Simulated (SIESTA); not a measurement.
BiClO under changes of volume

One of the cells (18.491 Å³/atom); the others are scaled copies at fixed shape and fractional positions:

```
Bi Cl O
1.0
     3.88551    0.00000    0.00000
     0.00000    3.88551    0.00000
     0.00000    0.00000    7.34890
Bi Cl O
2 2 2
Direct
  0.00000 0.50000 0.67096
  0.50000 0.00000 0.32904
  0.50000 0.00000 0.85280
  0.00000 0.50000 0.14720
  0.50000 0.50000 0.50000
  0.00000 0.00000 0.50000
```

```yaml
Program: SIESTA 5.4.2
Functional: BLYP
Potentials_or_basis: PseudoDojo 0.4 standard (PBE files)
Basis: DZP (energy shift 0.002 Ry)
Grid_cutoff: 800 Ry
Energy_shift: 0.002 Ry
k_mesh: 7 × 7 × 4
Occupations: fermi-dirac, width 0.05 eV
Spin: no spin polarisation
```

```csv
volume (Å³/atom),energy over the lowest point (meV/atom),pressure (GPa),gap on the mesh (eV),largest force (eV/Å)
17.382,?,?,?,?
17.752,111.25,17.7,2.60,1.884
18.121,74.02,14.6,2.59,1.561
18.491,43.48,11.9,2.57,1.258
18.861,19.04,9.4,2.56,0.981
19.231,0.00,7.2,2.54,0.728
```

Task: What does the run at 17.382 Å³/atom give?

Result: Energy over the lowest point 155.89 meV/atom; pressure 21.1 GPa; gap on the mesh 2.60 eV; largest force 2.233 eV/Å.

Worked out: A Birch-Murnaghan fit of order 3 (a polynomial in V^(-2/3)) to the other rows has no minimum within the range. It gives 156.23 meV/atom at 17.382 Å³/atom, against the run's 155.89, and -dE/dV = 21.3 GPa, against 21.1. A straight line through the other rows of the gap, of slope -0.749 eV per unit of ln V, extrapolates to 2.62 eV, against the run's 2.60.

Energies are extrapolated to zero smearing.

Caveats: semicore shells carry a single zeta, which can move pressures by several GPa and volumes by a few percent; the potentials were made for another functional, which shifts forces and pressure; spin-orbit coupling is left out, which as a rule narrows the gap of such compounds by several tenths of an eV; an odd mesh through Γ misses points on the zone boundary, where band edges often lie; the basis of atomic orbitals isn't converged, which shifts pressures, moduli and gaps.

Cost: 6 timed runs behind this (BLYP single point; inputs of 6 atoms) needed 1.9 to 2.2 min of wall time each (median 2.1 min), on one thread of Arm Neoverse V1. Launch command of the longest: `siesta < BiClO.fdf > BiClO.out 2>&1`. The hosts were shared with other jobs, which can slow a run.
